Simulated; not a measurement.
# NbPd2: guest atoms put in, part 2 of 3

This session takes NbPd2 and sets out to test it as a host for H.

DFT r2SCAN, scalar-relativistic, plane waves, PAW. The steps go on from the part before.

### 6 The relaxation

Contents of input.yaml:

```yaml
crystal:
  lattice:
    - [-1.4186757681, 2.0753434351, 4.1609454734]
    - [1.4186757681, -2.0753434351, 4.1609454734]
    - [1.4186757681, 2.0753434351, -4.1609454734]
  atoms:
    - { symbol: Nb, position: [0.0, 0.0, 0.0] }
    - { symbol: Pd, position: [0.6690924508, 0.6690924508, 0.0] }
    - { symbol: Pd, position: [0.3309075492, 0.3309075492, 0.0] }
    - { symbol: H, position: [0.5, 0.0, 0.5] }
basis:
  ecutwfc: 500
kpoints:
  mp_grid: { grid: [14, 14, 14] }
hamiltonian:
  xc: r2scan
scf:
  occupations: { method: gaussian, width: 0.1 }
output:
  forces: true
  stress: true
  eigenvalues: true
relax:
  adjacent_minimum: "off"
  f_tol: 0.025
  max_steps: 70
  cell: { stress_tol: 0.12 }
```

Launch:

```sh
$ dft run input.yaml --threads 2 --pin off --max-ram 5120MiB --backend cpu --events-out ev --progress --plain --runs-dir out
```

Log:

```text
Warning: RAYON_NUM_THREADS=2 ignored (pool sized by the plan → 2); use --threads N
basis.fft_grid_basis auto: the FFT boxes are laid along the combinations [[1, 0, 1], [0, 1, 1], [0, 0, 1]] of the cell's own vectors, 4.151, 2.837 and 4.861 Å long. The dense box has 32×24×36 points. Along the cell's own vectors, as sized, it would have 36×36×36, 1.69 times as many. Of the 8 symmetry operations that the crystal satisfies within crystal.symmetry.tolerance (time reversal apart; of a slab, those that keep its plane) the dense box along the cell's own vectors carries 8, and the one as laid loses 6 of those. basis.fft_grid_basis: typed keeps the cell's own vectors: state it where this run's energies or levels are differenced outside the engine with another run's, or held beside a run that keeps those vectors.
Engine: dft, aarch64-unknown-linux-gnu
Pseudopotentials: kind: paw
Pseudopotential: Nb, paw, valence charge 13, recommended cutoff 500 eV (meta_gga), Nb.paw
Pseudopotential: Pd, paw, valence charge 18, recommended cutoff 500 eV (meta_gga), Pd.paw
Pseudopotential: H, paw, valence charge 1, recommended cutoff 500 eV (meta_gga), H.paw
Functional definition: r2SCAN
  parameter k0 = 0.174
  parameter k1 = 0.065
  parameter a1 = 4.9479
  exchange = r2scan_x(k0 = k0, k1 = k1, a1 = a1)
  correlation = r2scan_c
Crystal: 4 atoms, lattice volume = 49.003 Å³
Basis set: ecut = 500 eV, 1229 PW (Γ), FFT grids on a1+a3, a2+a3, a3, exchange–correlation on 128×96×144 points (64 copies of the dense FFT grid, shifted against one another)
Bands: 30, of which v1, the nominal top of the filled ones, is band 25 counted from 1 (24 counted from 0)
Symmetry: 8 space group operations
Space group: Immm (ITA 71), of the structure as read, at distance tolerance 3.7e-5 Å
k-points: 428 of 2744
Non-local potential: Nb, projectors of the file, l = 0: 3, l = 1: 2, l = 2: 2, l = 3: 1
Non-local potential: Pd, projectors of the file, l = 0: 2, l = 1: 2, l = 2: 2, l = 3: 1
Non-local potential: H, projectors of the file, l = 0: 2, l = 1: 1
PAW form: soft (Blöchl's): semilocal exchange-correlation on the pseudo side does not see the compensation charge
PAW frozen core: Nb, regenerated for the run's functional (the file was generated under x = pbe(κ = 0.804, μ = 0.2195149727645171), c = pbe(β = 0.06672455060314922))
PAW frozen core: Pd, regenerated for the run's functional (the file was generated under x = pbe(κ = 0.804, μ = 0.2195149727645171), c = pbe(β = 0.06672455060314922))
PAW one-centre angular grid: Nb, 590 points (default); XC on 160 Gauss nodes
PAW one-centre angular grid: Pd, 590 points (default); XC on 160 Gauss nodes
PAW one-centre angular grid: H, 302 points (default); XC on 160 Gauss nodes
Initial density: superposition of atomic densities (neutral atoms: chi_scale 0, normalization atom), corrected by the library's trained network
Initial wavefunctions: pseudopotential atomic-orbital guess
Functional: x = r2scan, c = r2scan; τ floored in thin density (d = 2e-4 eV/Å³)
SCF iter   1: F=—  HF=-18552.160622 eV  |F-HF|=—  |Δ(HF+E_count)|=         —  Δρ=1.81e-2  dr2=2.16e-1  dr2_τ=4.43e-2  ethr=1.77e-3  ⟨swp⟩=5.6  Hψ=49703  notcnv=0
preconditioner: auto → Kerker (q_TF=auto, 2.737 Å⁻¹)  [metal: Δε(μ)=0.003 eV  Ē_g=6.383 eV  σ=0.100 eV  W_gap=0.02  n_scr=18 (ndim 8)  ℏωp=27.0 eV  f_vac=0.000  D(μ)=1.44/eV (n_scr^D=6)]
SCF iter   2: F=—  HF=-18552.175095 eV  |F-HF|=—  |Δ(HF+E_count)|=   1.45e-2  Δρ=8.34e-3  dr2=1.24e-2  dr2_τ=7.07e-3  ethr=4.33e-4  ⟨swp⟩=2.0  Hψ=18071  notcnv=0  defer=244
SCF iter   3: F=—  HF=-18552.175896 eV  |F-HF|=—  |Δ(HF+E_count)|=   8.01e-4  Δρ=4.04e-3  dr2=4.56e-3  dr2_τ=2.34e-4  ethr=2.48e-5  ⟨swp⟩=2.6  Hψ=23768  notcnv=0  defer=244
SCF iter   4: F=—  HF=-18552.176368 eV  |F-HF|=—  |Δ(HF+E_count)|=   4.72e-4  Δρ=7.35e-4  dr2=1.99e-4  dr2_τ=1.42e-5  ethr=9.12e-6  ⟨swp⟩=2.5  Hψ=20180  notcnv=0  defer=244
SCF iter   5: F=—  HF=-18552.176468 eV  |F-HF|=—  |Δ(HF+E_count)|=   1.00e-4  Δρ=2.17e-4  dr2=2.77e-5  dr2_τ=4.46e-6  ethr=3.97e-7  ⟨swp⟩=2.0  Hψ=19482  notcnv=0  defer=244
SCF iter   6: F=—  HF=-18552.176477 eV  |F-HF|=—  |Δ(HF+E_count)|=   9.29e-6  Δρ=7.22e-5  dr2=2.93e-6  dr2_τ=1.03e-7  ethr=5.54e-8  ⟨swp⟩=2.0  Hψ=17707  notcnv=0  defer=244
SCF iter   7: F=-18552.176479 eV  HF=-18552.176479 eV  |F-HF|=6.33e-9  |Δ(HF+E_count)|=   1.07e-6  Δρ=1.19e-5  dr2=8.46e-8  dr2_τ=2.37e-9  ethr=2.00e-10  ⟨swp⟩=5.4  Hψ=57768  notcnv=0
SCF 1 converged in 7 iterations: F = -18552.176479 eV  dr2 = 8.46e-8
relax step   1: F+E_penalty+E_count = -18552.17647851 eV  Δ(F+E_penalty+E_count) = +0.000e0 eV  max|allowed force component| = 8.774e-2 eV/Å  Δτ_max = 0.0000 Å  P = +0.050 GPa  Ω = 49.003 Å³  (7 SCF iters, dr2 threshold 1.00e-7 eV, accepted)
Crystal: 4 atoms, lattice volume = 48.976 Å³
Basis set: ecut = 500 eV, 1233 PW (Γ), FFT grids on a1+a3, a2+a3, a3, exchange–correlation on 128×96×144 points (64 copies of the dense FFT grid, shifted against one another)
Initial density: handed on by an earlier stage of this run
Initial wavefunctions: those handed on with the density
iter 1 solved again at ethr=1.53e-6 eV; its pass at ethr=3.10e-3 eV (dr2=7.63e-4 eV) is discarded
SCF iter   1: F=—  HF=-18552.157122 eV  |F-HF|=—  |Δ(HF+E_count)|=         —  Δρ=1.50e-3  dr2=7.70e-4  dr2_τ=2.74e-2  ethr=1.53e-6  ⟨swp⟩=1.8  Hψ=58184  notcnv=0
preconditioner: auto → Kerker (q_TF=auto, 2.738 Å⁻¹)  [metal: Δε(μ)=0.005 eV  Ē_g=6.261 eV  σ=0.100 eV  W_gap=0.03  n_scr=18 (ndim 8)  ℏωp=27.1 eV  f_vac=0.000  D(μ)=1.41/eV (n_scr^D=6)]
SCF iter   2: F=—  HF=-18552.176734 eV  |F-HF|=—  |Δ(HF+E_count)|=   1.96e-2  Δρ=1.18e-3  dr2=6.97e-4  dr2_τ=1.70e-5  ethr=1.53e-6  ⟨swp⟩=2.0  Hψ=23610  notcnv=0
SCF iter   3: F=—  HF=-18552.176651 eV  |F-HF|=—  |Δ(HF+E_count)|=   8.26e-5  Δρ=5.79e-4  dr2=1.45e-4  dr2_τ=1.30e-5  ethr=1.39e-6  ⟨swp⟩=2.4  Hψ=17727  notcnv=0
SCF iter   4: F=—  HF=-18552.176661 eV  |F-HF|=—  |Δ(HF+E_count)|=   9.98e-6  Δρ=2.60e-4  dr2=4.59e-5  dr2_τ=4.82e-6  ethr=2.89e-7  ⟨swp⟩=2.0  Hψ=18375  notcnv=0
SCF iter   5: F=—  HF=-18552.176658 eV  |F-HF|=—  |Δ(HF+E_count)|=   3.54e-6  Δρ=1.21e-4  dr2=6.31e-6  dr2_τ=1.61e-7  ethr=9.18e-8  ⟨swp⟩=1.8  Hψ=16251  notcnv=0
SCF iter   6: F=—  HF=-18552.176658 eV  |F-HF|=—  |Δ(HF+E_count)|=   1.82e-7  Δρ=5.94e-5  dr2=2.25e-6  dr2_τ=3.53e-8  ethr=1.26e-8  ⟨swp⟩=1.4  Hψ=14863  notcnv=0
SCF iter   7: F=—  HF=-18552.176658 eV  |F-HF|=—  |Δ(HF+E_count)|=   8.28e-8  Δρ=2.77e-5  dr2=5.02e-7  dr2_τ=7.81e-9  ethr=4.50e-9  ⟨swp⟩=1.2  Hψ=13911  notcnv=0
SCF iter   8: F=-18552.176658 eV  HF=-18552.176658 eV  |F-HF|=4.79e-8  |Δ(HF+E_count)|=   2.34e-8  Δρ=1.37e-5  dr2=1.02e-7  dr2_τ=1.80e-9  ethr=8.00e-10  ⟨swp⟩=4.0  Hψ=40633  notcnv=0
SCF 2 converged in 8 iterations: F = -18552.176658 eV  dr2 = 1.02e-7
relax step   2: F+E_penalty+E_count = -18552.17665790 eV  Δ(F+E_penalty+E_count) = -1.794e-4 eV  max|allowed force component| = 7.424e-2 eV/Å  Δτ_max = 0.0102 Å  P = +0.029 GPa  Ω = 48.976 Å³  energy of the carried Pulay correction = +3.731e-5 eV  (8 SCF iters, dr2 threshold 4.00e-7 eV, accepted)
Crystal: 4 atoms, lattice volume = 49.008 Å³
iter 1 solved again at ethr=3.73e-7 eV; its pass at ethr=3.10e-3 eV (dr2=1.86e-4 eV) is discarded
SCF iter   1: F=—  HF=-18552.173601 eV  |F-HF|=—  |Δ(HF+E_count)|=         —  Δρ=6.91e-4  dr2=1.90e-4  dr2_τ=5.19e-3  ethr=3.73e-7  ⟨swp⟩=2.8  Hψ=57625  notcnv=0
preconditioner: auto → Kerker (q_TF=auto, 2.737 Å⁻¹)  [metal: Δε(μ)=0.012 eV  Ē_g=6.265 eV  σ=0.100 eV  W_gap=0.07  n_scr=18 (ndim 8)  ℏωp=27.0 eV  f_vac=0.000  D(μ)=1.36/eV (n_scr^D=6)]
SCF iter   2: F=—  HF=-18552.177460 eV  |F-HF|=—  |Δ(HF+E_count)|=   3.86e-3  Δρ=5.11e-4  dr2=1.47e-4  dr2_τ=3.66e-6  ethr=3.73e-7  ⟨swp⟩=2.0  Hψ=23592  notcnv=0
SCF iter   3: F=—  HF=-18552.177440 eV  |F-HF|=—  |Δ(HF+E_count)|=   1.99e-5  Δρ=2.38e-4  dr2=2.97e-5  dr2_τ=2.51e-6  ethr=2.94e-7  ⟨swp⟩=2.5  Hψ=17464  notcnv=0
SCF iter   4: F=—  HF=-18552.177441 eV  |F-HF|=—  |Δ(HF+E_count)|=   7.09e-7  Δρ=6.84e-5  dr2=2.03e-6  dr2_τ=1.29e-7  ethr=5.94e-8  ⟨swp⟩=2.0  Hψ=18273  notcnv=0
SCF iter   5: F=—  HF=-18552.177441 eV  |F-HF|=—  |Δ(HF+E_count)|=   2.97e-8  Δρ=3.28e-5  dr2=6.64e-7  dr2_τ=1.05e-8  ethr=4.06e-9  ⟨swp⟩=1.2  Hψ=13890  notcnv=0
SCF iter   6: F=-18552.177441 eV  HF=-18552.177441 eV  |F-HF|=7.84e-8  |Δ(HF+E_count)|=   3.60e-8  Δρ=1.81e-5  dr2=1.92e-7  dr2_τ=4.91e-9  ethr=8.00e-10  ⟨swp⟩=4.0  Hψ=39319  notcnv=0
SCF 3 converged in 6 iterations: F = -18552.177441 eV  dr2 = 1.92e-7
relax step   3: F+E_penalty+E_count = -18552.17744102 eV  Δ(F+E_penalty+E_count) = -7.831e-4 eV  max|allowed force component| = 4.350e-3 eV/Å  Δτ_max = 0.0044 Å  P = -0.048 GPa  Ω = 49.008 Å³  energy of the carried Pulay correction = -6.498e-6 eV  (6 SCF iters, dr2 threshold 4.00e-7 eV, accepted)
Initial wavefunctions: pseudopotential atomic-orbital guess (no wavefunctions were taken with the density)
iter 1 solved again at ethr=1.56e-8 eV; its pass at ethr=3.10e-3 eV (dr2=7.82e-6 eV) is discarded
SCF iter   1: F=—  HF=-18552.177460 eV  |F-HF|=—  |Δ(HF+E_count)|=         —  Δρ=2.90e-5  dr2=2.13e-7  dr2_τ=1.26e-7  ethr=1.56e-8  ⟨swp⟩=3.8  Hψ=87218  notcnv=0
preconditioner: auto → Kerker (q_TF=auto, 2.737 Å⁻¹)  [metal: Δε(μ)=0.015 eV  Ē_g=6.264 eV  σ=0.100 eV  W_gap=0.09  n_scr=18 (ndim 8)  ℏωp=27.0 eV  f_vac=0.000  D(μ)=1.37/eV (n_scr^D=6)]
SCF iter   2: F=—  HF=-18552.177460 eV  |F-HF|=—  |Δ(HF+E_count)|=   5.33e-7  Δρ=1.58e-5  dr2=9.90e-8  dr2_τ=1.78e-8  ethr=4.27e-10  ⟨swp⟩=2.2  Hψ=17511  notcnv=0
SCF iter   3: F=—  HF=-18552.177460 eV  |F-HF|=—  |Δ(HF+E_count)|=   1.62e-7  Δρ=7.45e-6  dr2=3.64e-8  dr2_τ=4.92e-9  ethr=1.98e-10  ⟨swp⟩=2.5  Hψ=17829  notcnv=0
SCF iter   4: F=—  HF=-18552.177460 eV  |F-HF|=—  |Δ(HF+E_count)|=   5.29e-9  Δρ=2.37e-6  dr2=1.81e-9  dr2_τ=4.81e-10  ethr=7.29e-11  ⟨swp⟩=2.0  Hψ=17229  notcnv=0
SCF iter   5: F=-18552.177460 eV  HF=-18552.177460 eV  |F-HF|=3.27e-11  |Δ(HF+E_count)|=   5.32e-9  Δρ=5.60e-7  dr2=1.17e-10  dr2_τ=2.45e-11  ethr=1.00e-12  ⟨swp⟩=3.0  Hψ=52899  notcnv=0
SCF 4 converged in 5 iterations: F = -18552.177460 eV  dr2 = 1.17e-10
relax step   4: F+E_penalty+E_count = -18552.17746022 eV  Δ(F+E_penalty+E_count) = -1.919e-5 eV  max|allowed force component| = 3.860e-3 eV/Å  Δτ_max = 0.0000 Å  P = -0.048 GPa  Ω = 49.008 Å³  stress off target by 7.72e-2 GPa  SCF on the basis re-selected at this cell (its energy is not comparable with the rows above)  (5 SCF iters)
basis re-selected at this cell: Δ(F+E_penalty+E_count) = -1.919e-5 eV, ΔP = -0.000 GPa vs the last step (what re-selecting the basis moved, of the pressure what is left beyond the Pulay correction that the steps carried, after the strain that the cell walked since its last selection, with what the two solves' SCF thresholds leave and, on support functions, any second-order correction that the steps lacked; it is no measure of the basis error at this ecutwfc). This SCF's stress stands 7.72e-2 GPa from its target on what of the cell is left free (relax.cell.stress_tol is 1.20e-1 GPa) and its largest allowed force component is 3.86e-3 eV/Å (relax.f_tol is 2.50e-2 eV/Å): within both
SCF converged after 5 iterations
Free energy (F): -18552.177460 eV
Harris-Foulkes:  -18552.177460 eV  (|F-HF|=3.27e-11)
Internal energy: -18552.170620 eV  (E = F + TS)
E sigma→0 (E₀):  -18552.174040 eV
Entropy (-TS):   -0.006840 eV (-1.710 meV/atom)
Fermi energy:    19.523147 eV
--- Per-component energies (eV) ---
  E_band       = -410.309489
  E_kinetic    = 1437.343424
  E_local      = -4500.185502  (includes V_loc(G=0)·N_el)
  E_nonlocal   = 552.913892
  E_hartree    = 1784.463065
  E_xc         = -500.817721
  E_vxc        = -717.409458  (∫ρ·V_xc dr)
  E_paw        = -10633.433144  (= ΣΔE_a)
  E_vpaw       = -802.151515  (= ΣTr[D̂ρ^β])
  E_aug_tail   = -0.000176  (compensation charges beyond the density's cutoff)
  E_vtau       = 50.254222  (kinetic-family band-sum trace: ∫τ·v_τ [+ j·A + Jᵃ·Aᵃ] dr)
  E_ewald      = -6691.357852
  E_core_change = -1.096604  (= ΣΔE_core)
  E_smearing   = -0.006840  (= −TS)
  E_closure    = 0.000000  (closes the sum)
  Σ components = -18552.177460   (vs F -18552.177460, Δ=0.00e0)
--- Forces (eV/Å), atoms counted from 1 ---
  atom   1  Nb     0.00000000     0.00000000    -0.00000000
  atom   2  Pd     0.00000000     0.00000000    -0.00385979
  atom   3  Pd     0.00000000     0.00000000     0.00385979
  atom   4  H      0.00000000     0.00000000     0.00000000
  max |Σ_I F_I| component: 0.00e0 eV/Å
--- Stress (GPa, compression-positive) ---
       -0.077154       0.000000       0.000000
        0.000000      -0.022763       0.000000
        0.000000       0.000000      -0.045053
  P = ⅓ Tr σ = -0.0483 GPa (-0.483 kbar)
--- Band table (eV; the first three rows and the last of 428) ---
  k-point 0: bands = ["-67.9302", "-67.8989", "-37.7591", "-32.9695", "-32.8354", "-32.8316", "-32.6976", "-32.6882", "-32.6504", "-13.1943", "-13.1263", "-12.4290", "9.4456", "13.9996", "14.1932", "14.9461", "15.2489", "15.5670", "15.8024", "16.0798", "16.6289", "16.9586", "17.0192", "17.8352", "18.0724", "18.1589", "21.9665", "22.4336", "24.0137", "26.0140"]
  k-point 1: bands = ["-67.9289", "-67.8988", "-37.7530", "-32.9683", "-32.8453", "-32.8183", "-32.7040", "-32.6906", "-32.6600", "-13.1908", "-13.1203", "-12.4842", "9.5834", "14.0105", "14.2952", "14.9630", "15.2033", "15.4929", "15.7993", "16.0766", "16.6019", "16.9392", "17.1638", "17.3918", "18.1576", "18.6971", "21.6864", "22.2562", "24.4039", "25.6608"]
  k-point 2: bands = ["-67.9254", "-67.8986", "-37.7358", "-32.9646", "-32.8518", "-32.8039", "-32.7199", "-32.7033", "-32.6813", "-13.1804", "-13.1034", "-12.6369", "9.9631", "14.0311", "14.5807", "14.9001", "15.0458", "15.4687", "15.7690", "16.0178", "16.6411", "16.6758", "17.2251", "17.6016", "18.4899", "19.1923", "21.1320", "21.7560", "25.0234", "25.3103"]
  k-point 427: bands = ["-67.9231", "-67.9060", "-37.7632", "-32.9195", "-32.8785", "-32.8416", "-32.7059", "-32.6783", "-32.6421", "-13.1908", "-13.1388", "-12.4278", "10.0483", "13.7539", "13.8059", "13.9432", "15.0804", "15.7587", "15.9401", "16.3514", "16.3796", "17.1945", "17.4455", "17.5445", "17.9258", "21.1736", "21.3918", "21.5597", "22.4665", "22.4925"]
--- Relaxed structure (3 steps of the walk, 3 accepted, 1 SCFs on fresh bases) ---
  F+E_penalty+E_count = -18552.17746022 eV   max|allowed force component| = 3.860e-3 eV/Å   (the final SCF, on the basis selected at the relaxed cell)
  cell:  # Å, volume = 49.0081 Å³
    - [-1.4144922243131006, 2.0793712045824075, 4.165575251360092]
    - [1.4144922243131006, -2.0793712045824075, 4.165575251360092]
    - [1.4144922243131006, 2.0793712045824075, -4.165575251360092]
  atoms:
    - { symbol: Nb, position: [-3.1857287036875266e-35, -2.549292734115483e-34, -2.5207215557278993e-34] }
    - { symbol: Pd, position: [0.6697946688513479, 0.6697946688513479, 3.7755263595465163e-34] }
    - { symbol: Pd, position: [0.33020533114865197, 0.33020533114865197, 3.5291471786164316e-34] }
    - { symbol: H, position: [0.5, 2.209275368913465e-34, 0.5] }
```

Run time: 2.3 min. Hardware: 2 threads of Arm Neoverse V1, shared host; peak memory 0.94 GiB.

The steps of the relaxation:

```tsv
step	energy from step 1 (eV/cell)	largest force component (eV/Å)	pressure (GPa)	volume (Å³)
1	0.0000	0.0877	0.05	49.00
2	-0.0002	0.0742	0.03	48.98
3	-0.0010	0.0043	-0.05	49.01
4	-0.0010	0.0039	-0.05	49.01
```

Step 1 is the start. Step 4 repeats the geometry before on a plane-wave basis chosen anew for that cell, so the energy can jump there without any move; the table keeps such jumps.

| input's cell | before | after | change |
| --- | --- | --- | --- |
| a (Å) | 4.861 | 4.866 | +0.1 % |
| b (Å) | 4.861 | 4.866 | +0.1 % |
| c (Å) | 4.861 | 4.866 | +0.1 % |
| α (°) | 146.07 | 146.20 | +0.14° |
| β (°) | 129.46 | 129.40 | -0.06° |
| γ (°) | 62.28 | 62.24 | -0.04° |
| volume (Å³/atom) | 12.25 | 12.25 | +0.0 % |

The largest move, 0.01 Å, apart from the change of the cell, is shared by several atoms, Pd3 among them.

(Part 2 of 3 ends here.)
